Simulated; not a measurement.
# AgRh (P-6m2): further runs

One crystal, AgRh, is run at these levels: LDA; tasks: single point, equation of state.

Everything below comes from runs of the program. Logs are shortened: lines on timing, memory, paths and dates and some standing lists are left out, and cuts for length are marked.

### 1 Starting point

Symmetry: P-6m2, No. 187, hexagonal system. Conventional cell: a = 2.778 Å, b = 2.778 Å, c = 4.809 Å, α = 90.00°, β = 90.00°, γ = 120.00°. Ag (site symmetry -6m2) has 6 Ag at 2.78 Å and 6 Rh at 2.89 Å as nearest neighbours. Rh (site symmetry -6m2) has 6 Rh at 2.78 Å and 6 Ag at 2.89 Å as nearest neighbours.

The cell comes from a database or a generator and needn't be the stable form of this composition.

### 2 Single point, LDA, 15.10 Å³/atom (volume scaled by 0.94)

input.yaml reads:

```yaml
crystal:
  lattice:
    - [2.7208868163, 0.0, 0.0]
    - [-1.3604434081, 2.3563571037, 0.0]
    - [0.0, 0.0, 4.7104397215]
  atoms:
    - { symbol: Ag, position: [0.0, 0.0, 0.5] }
    - { symbol: Rh, position: [0.6666666667, 0.3333333333, 0.0] }
kpoints:
  mp_grid: { grid: [11, 11, 6] }
scf:
  occupations: { method: fermi_dirac, width: 0.05 }
hamiltonian:
  xc: lda
  pseudopotentials: { kind: all_electron, lapw: { basis_error: 0.001 } }
output:
  forces: true
  stress: true
  eigenvalues: true
```

Potentials or basis: all-electron LAPW, scalar-relativistic.

The run is started by

```console
dft run input.yaml --threads 1 --pin off --max-ram 3072MiB --backend cpu --events-out ev --progress --plain --runs-dir out
```

The log of the run:

```text
Warning: RAYON_NUM_THREADS=1 ignored (pool sized by the plan → 1); use --threads N
LAPW: plane waves up to 8.504 Å⁻¹, error target 1.0e-3 eV per atom; small_component_spin mean_spin; Rh in spheres of 1.360 Å, 27 of its electrons in bands, Dirac shells []; Ag in spheres of 1.360 Å, 29 of its electrons in bands, Dirac shells [] (how accurate: hamiltonian.pseudopotentials.lapw.basis_error, Limitations)
Engine: dft, x86_64-unknown-linux-gnu
Pseudopotentials: kind: all_electron
Pseudopotential: Ag, LAPW, valence charge 29, lapw/all_electron/scalar/gaussian/Ag, Koelling and Harmon's equation, gaussian nucleus
Pseudopotential: Rh, LAPW, valence charge 27, lapw/all_electron/scalar/gaussian/Rh, Koelling and Harmon's equation, gaussian nucleus
Functional definition: SPW92
  exchange = slater_x
  correlation = pw_c
Crystal: 2 atoms, lattice volume = 30.200 Å³
Basis set: ecut = 275.52332155808347 eV, 325 PW (Γ), exchange–correlation at level 2
Bands: 34, of which v1, the nominal top of the filled ones, is band 28 counted from 1 (27 counted from 0)
Symmetry: 12 space group operations
Space group: P-6m2 (ITA 187), of the structure as read, at distance tolerance 3.1e-5 Å
k-points: 64 of 726 (time reversal used)
Non-local potential: Ag, projectors of the file, none
Non-local potential: Rh, projectors of the file, none
Initial density: superposition of atomic densities (chi_scale 0.1, normalization cell, long waves kept (reshape's long-wave potential 0.01 eV rms))
Initial wavefunctions: plane waves of lowest kinetic energy (no species holds an atomic orbital)
Functional: x = slater, c = lda
iter 1 solved again at ethr=1.20e-3 eV; its pass at ethr=1.00e-1 eV (dr2=6.74e-1 eV) is discarded
SCF iter   1: F=—  HF=-274587.551585 eV  |F-HF|=—  |Δ(HF+E_count)|=         —  Δρ=3.59e-2  dr2=6.74e-1  ethr=1.20e-3  ⟨swp⟩=2.1  Hψ=13654  notcnv=0
preconditioner: auto → Kerker (q_TF=auto, 3.024 Å⁻¹)  [metal: Δε(μ)=0.003 eV  Ē_g=11.720 eV  σ=0.050 eV  W_gap=0.02  n_scr=22 (ndim 8)  ℏωp=30.2 eV  f_vac=0.000  D(μ)=3.58/eV (n_scr^D=42)]
iter 2 solved again at ethr=1.01e-4 eV; its pass at ethr=1.20e-3 eV (dr2=5.67e-2 eV) is discarded
SCF iter   2: F=—  HF=-274586.878600 eV  |F-HF|=—  |Δ(HF+E_count)|=   6.73e-1  Δρ=8.54e-3  dr2=5.67e-2  ethr=1.01e-4  ⟨swp⟩=2.0  Hψ=10865  notcnv=0
SCF iter   3: F=—  HF=-274586.730236 eV  |F-HF|=—  |Δ(HF+E_count)|=   1.48e-1  Δρ=1.34e-2  dr2=2.08e-1  ethr=1.01e-4  ⟨swp⟩=2.0  Hψ=6504  notcnv=0
SCF iter   4: F=—  HF=-274586.700952 eV  |F-HF|=—  |Δ(HF+E_count)|=         —  Δρ=8.19e-3  dr2=5.32e-2  ethr=1.01e-4  ⟨swp⟩=2.0  Hψ=5917  notcnv=0
the basis was enlarged: its passes take 214.4 KiB over the memory plan, 1 of 1 planned eigensolver slots
SCF iter   5: F=—  HF=-274586.685761 eV  |F-HF|=—  |Δ(HF+E_count)|=   1.52e-2  Δρ=5.21e-3  dr2=3.59e-2  ethr=9.50e-5  ⟨swp⟩=2.0  Hψ=5677  notcnv=0
SCF iter   6: F=—  HF=-274586.678281 eV  |F-HF|=—  |Δ(HF+E_count)|=   7.48e-3  Δρ=1.49e-3  dr2=1.08e-3  ethr=6.41e-5  ⟨swp⟩=2.0  Hψ=6048  notcnv=0
SCF iter   7: F=—  HF=-274586.677626 eV  |F-HF|=—  |Δ(HF+E_count)|=   6.55e-4  Δρ=3.85e-4  dr2=5.77e-5  ethr=1.93e-6  ⟨swp⟩=2.0  Hψ=6259  notcnv=0
SCF iter   8: F=—  HF=-274586.677570 eV  |F-HF|=—  |Δ(HF+E_count)|=   5.63e-5  Δρ=1.64e-4  dr2=1.59e-5  ethr=1.03e-7  ⟨swp⟩=2.0  Hψ=6259  notcnv=0
SCF iter   9: F=—  HF=-274586.677569 eV  |F-HF|=—  |Δ(HF+E_count)|=   1.14e-6  Δρ=7.63e-5  dr2=5.45e-6  ethr=2.83e-8  ⟨swp⟩=2.0  Hψ=6259  notcnv=0
SCF iter  10: F=—  HF=-274586.677567 eV  |F-HF|=—  |Δ(HF+E_count)|=   1.56e-6  Δρ=2.53e-5  dr2=4.80e-7  ethr=9.73e-9  ⟨swp⟩=2.0  Hψ=6259  notcnv=0
SCF iter  11: F=-274586.677567 eV  HF=-274586.677567 eV  |F-HF|=2.46e-8  |Δ(HF+E_count)|=   1.27e-7  Δρ=7.31e-6  dr2=2.12e-8  ethr=8.57e-10  ⟨swp⟩=2.0  Hψ=6259  notcnv=0
SCF 1 converged in 11 iterations: F = -274586.677567 eV  dr2 = 2.12e-8
SCF converged after 11 iterations
Free energy (F): -274586.677567 eV
Harris-Foulkes:  -274586.677567 eV  (|F-HF|=2.46e-8)
Internal energy: -274586.653637 eV  (E = F + TS)
E sigma→0 (E₀):  -274586.665602 eV
Entropy (-TS):   -0.023930 eV (-11.965 meV/atom)
Fermi energy:    21.036244 eV
--- Per-component energies (eV) ---
  E_band       = -6344.919935
  E_kinetic    = 286516.953149
  E_xc         = -7587.059906
  E_electrostatic = -553516.546880  (all electrons and nuclei)
  E_smearing   = -0.023930  (= −TS)
  E_closure    = 0.000000  (closes the sum)
  E_atoms      = -274574.725513  (free atoms, spherical and without spin; not in F)
  Σ components = -274586.677567   (vs F -274586.677567, Δ=0.00e0)
  Basis errors (estimates in eV, not in F): energy 2.1e-4 per atom: plane waves 1.9e-4 (9.6e-5 summed), levels above the bands 3.1e-114, relativity 3.9e-9, radial functions 2.2e-5, core shells 2.2e-7; eigenvalues (radial functions only) 5.5e-6; not estimated: angular momenta, meshes, grids; target (lapw.basis_error) 1.0e-3; muffin-tin radii Rh 1.360 Å, Ag 1.360 Å
--- Forces (eV/Å), atoms counted from 1 ---
  atom   1  Ag    -0.00000000     0.00000000     0.00000000
  atom   2  Rh     0.00000000     0.00000000     0.00000000
  max |Σ_I F_I| component: 9.25e-18 eV/Å
--- Stress (GPa, compression-positive) ---
       -5.985961       0.000000       0.000000
        0.000000      -5.985961       0.000000
        0.000000       0.000000      -7.265041
  P = ⅓ Tr σ = -6.4123 GPa (-64.123 kbar)
--- Band table (eV; the first three rows and the last of 64) ---
  k-point 0: bands = ["-334.1240", "-334.1240", "-334.1118", "-334.1115", "-334.1115", "-275.2942", "-275.2942", "-275.2003", "-275.2003", "-275.1813", "-70.4321", "-56.8024", "-33.9742", "-33.8603", "-33.8603", "-24.6135", "-24.5436", "-24.5436", "13.3322", "14.9004", "16.5863", "16.5863", "17.5079", "17.8890", "17.8890", "19.0665", "19.0665", "21.0196", "21.1828", "21.1828", "26.7445", "37.6654", "38.2853", "39.8208"]
  k-point 1: bands = ["-334.1240", "-334.1240", "-334.1118", "-334.1115", "-334.1115", "-275.2942", "-275.2942", "-275.2003", "-275.2003", "-275.1813", "-70.4321", "-56.8024", "-33.9737", "-33.8603", "-33.8603", "-24.6147", "-24.5436", "-24.5436", "13.5341", "14.9562", "16.5751", "16.5751", "17.4219", "17.8597", "17.8597", "19.1274", "19.1274", "20.1335", "21.1745", "21.1745", "28.0093", "37.0380", "38.5423", "39.4944"]
  k-point 2: bands = ["-334.1240", "-334.1240", "-334.1118", "-334.1115", "-334.1115", "-275.2942", "-275.2942", "-275.2003", "-275.2003", "-275.1813", "-70.4321", "-56.8025", "-33.9728", "-33.8603", "-33.8603", "-24.6171", "-24.5437", "-24.5437", "14.0154", "15.1526", "16.5544", "16.5544", "17.1038", "17.8019", "17.8019", "18.7837", "19.2519", "19.2519", "21.1522", "21.1522", "30.6005", "35.8792", "38.1170", "38.8035"]
  k-point 63: bands = ["-334.1240", "-334.1240", "-334.1118", "-334.1115", "-334.1115", "-275.2942", "-275.2942", "-275.2003", "-275.2003", "-275.1813", "-70.4010", "-56.7293", "-34.0600", "-34.0116", "-33.9374", "-24.9399", "-24.8433", "-24.5377", "15.7282", "16.0461", "16.3536", "16.3902", "16.8783", "18.3642", "18.9224", "19.4382", "19.8828", "21.0915", "26.0790", "27.6219", "28.5121", "29.7632", "30.1396", "31.2343"]
```

Run time: 11 s. Hardware: 1 thread of AMD EPYC 9R45 (Zen 5), shared host; peak memory 0.43 GiB.

Results:

| Item | Value |
| --- | --- |
| Free energy | -274586.6776 eV |
| Pressure | -6.4 GPa |
| Band gap on the k mesh | none (metal or under the smearing width) |

### 3 Single point, LDA, 15.42 Å³/atom (volume scaled by 0.96)

input.yaml, as its differences from that of step 2:

```diff
@@ -2,5 +2,5 @@
   lattice:
-    - [2.7208868163, 0.0, 0.0]
-    - [-1.3604434081, 2.3563571037, 0.0]
-    - [0.0, 0.0, 4.7104397215]
+    - [2.7400486223, 0.0, 0.0]
+    - [-1.3700243112, 2.3729517146, 0.0]
+    - [0.0, 0.0, 4.7436129252]
   atoms:
```

Potentials or basis: all-electron LAPW, scalar-relativistic.

The run is started by

```console
dft run input.yaml --threads 1 --pin off --max-ram 3072MiB --backend cpu --events-out ev --progress --plain --runs-dir out
```

Run time: 11 s. Hardware: 1 thread of AMD EPYC 9R45 (Zen 5), shared host; peak memory 0.43 GiB.

The run converged. Its results:

| Item | Value |
| --- | --- |
| Free energy | -274586.6446 eV |
| Pressure | -9.9 GPa |
| Band gap on the k mesh | none (metal or under the smearing width) |

### 4 Single point, LDA, 15.74 Å³/atom (volume scaled by 0.98)

input.yaml, as its differences from that of step 3:

```diff
@@ -2,5 +2,5 @@
   lattice:
-    - [2.7400486223, 0.0, 0.0]
-    - [-1.3700243112, 2.3729517146, 0.0]
-    - [0.0, 0.0, 4.7436129252]
+    - [2.7589461066, 0.0, 0.0]
+    - [-1.3794730533, 2.389317416, 0.0]
+    - [0.0, 0.0, 4.7763285309]
   atoms:
```

The run is started by

```console
dft run input.yaml --threads 1 --pin off --max-ram 3072MiB --backend cpu --events-out ev --progress --plain --runs-dir out
```

It took 11 s on 1 thread of AMD EPYC 9R45 (Zen 5), shared host; peak memory 0.43 GiB.

Results (log left out):

```
Free energy            : -274586.5986 eV
Pressure               : -13.0 GPa
Band gap on the k mesh : none (metal or under the smearing width)
```

### 5 Single point, LDA, 16.06 Å³/atom

input.yaml, as its differences from that of step 4:

```diff
@@ -2,5 +2,5 @@
   lattice:
-    - [2.7589461066, 0.0, 0.0]
-    - [-1.3794730533, 2.389317416, 0.0]
-    - [0.0, 0.0, 4.7763285309]
+    - [2.7775881998, 0.0, 0.0]
+    - [-1.3887940999, 2.4054619423, 0.0]
+    - [0.0, 0.0, 4.808602]
   atoms:
```

The run is started by

```console
dft run input.yaml --threads 1 --pin off --max-ram 3072MiB --backend cpu --events-out ev --progress --plain --runs-dir out
```

Wall time 8.9 s (1 thread of AMD EPYC 9R45 (Zen 5), shared host); peak memory 0.41 GiB.

It converged, with:

```yaml
Free_energy: -274586.5412 eV
Pressure: -15.6 GPa
Band_gap_on_the_k_mesh: none (metal or under the smearing width)
```

### 6 Single point, LDA, 16.39 Å³/atom (volume scaled by 1.02)

input.yaml, as its differences from that of step 5:

```diff
@@ -2,5 +2,5 @@
   lattice:
-    - [2.7775881998, 0.0, 0.0]
-    - [-1.3887940999, 2.4054619423, 0.0]
-    - [0.0, 0.0, 4.808602]
+    - [2.7959833597, 0.0, 0.0]
+    - [-1.3979916799, 2.4213926181, 0.0]
+    - [0.0, 0.0, 4.8404479744]
   atoms:
```

Potentials or basis: all-electron LAPW, scalar-relativistic.

The run is started by

```console
dft run input.yaml --threads 1 --pin off --max-ram 3072MiB --backend cpu --events-out ev --progress --plain --runs-dir out
```

Wall time 8.8 s (1 thread of AMD EPYC 9R45 (Zen 5), shared host); peak memory 0.41 GiB.

It converged, with:

| Item | Value |
| --- | --- |
| Free energy | -274586.4739 eV |
| Pressure | -17.9 GPa |
| Band gap on the k mesh | none (metal or under the smearing width) |

### 7 Single point, LDA, 16.71 Å³/atom (volume scaled by 1.04)

input.yaml, as its differences from that of step 6:

```diff
@@ -2,5 +2,5 @@
   lattice:
-    - [2.7959833597, 0.0, 0.0]
-    - [-1.3979916799, 2.4213926181, 0.0]
-    - [0.0, 0.0, 4.8404479744]
+    - [2.8141396046, 0.0, 0.0]
+    - [-1.4070698023, 2.4371163874, 0.0]
+    - [0.0, 0.0, 4.8718803355]
   atoms:
```

The run is started by

```console
dft run input.yaml --threads 1 --pin off --max-ram 3072MiB --backend cpu --events-out ev --progress --plain --runs-dir out
```

Run time: 8.3 s. Hardware: 1 thread of AMD EPYC 9R45 (Zen 5), shared host; peak memory 0.42 GiB.

It converged, with:

```
Free energy            : -274586.3982 eV
Pressure               : -19.8 GPa
Band gap on the k mesh : none (metal or under the smearing width)
```

### 8 Single point, LDA, 17.03 Å³/atom (volume scaled by 1.06)

input.yaml, as its differences from that of step 7:

```diff
@@ -2,5 +2,5 @@
   lattice:
-    - [2.8141396046, 0.0, 0.0]
-    - [-1.4070698023, 2.4371163874, 0.0]
-    - [0.0, 0.0, 4.8718803355]
+    - [2.8320645439, 0.0, 0.0]
+    - [-1.416032272, 2.4526398402, 0.0]
+    - [0.0, 0.0, 4.9029122571]
   atoms:
```

The run is started by

```console
dft run input.yaml --threads 1 --pin off --max-ram 3072MiB --backend cpu --events-out ev --progress --plain --runs-dir out
```

Wall time 8.3 s (1 thread of AMD EPYC 9R45 (Zen 5), shared host); peak memory 0.42 GiB.

The run converged. Its results:

```
Free energy            : -274586.3152 eV
Pressure               : -21.5 GPa
Band gap on the k mesh : none (metal or under the smearing width)
```

### 9 Equation of state, LDA

Potentials or basis: all-electron LAPW, scalar-relativistic.

No new run: the results of the series are fitted here.

Results:

- Equilibrium volume: 14.61 Å³/atom (rough: see the caveat)
- Bulk modulus at fixed shape and positions: 212 GPa (rough)

Energy against volume, from the lowest point:
```tsv
volume (Å³/atom)	energy (meV/atom)
15.100	0.00
15.421	16.46
15.743	39.49
16.064	68.18
16.385	101.81
16.707	139.68
17.028	181.18
```

Caveat: the minimum lies near or beyond the end of the volumes run; the cell was scaled at fixed shape and fractional positions, which overstates the stiffness of a crystal with free parameters, most of all of layers and chains.
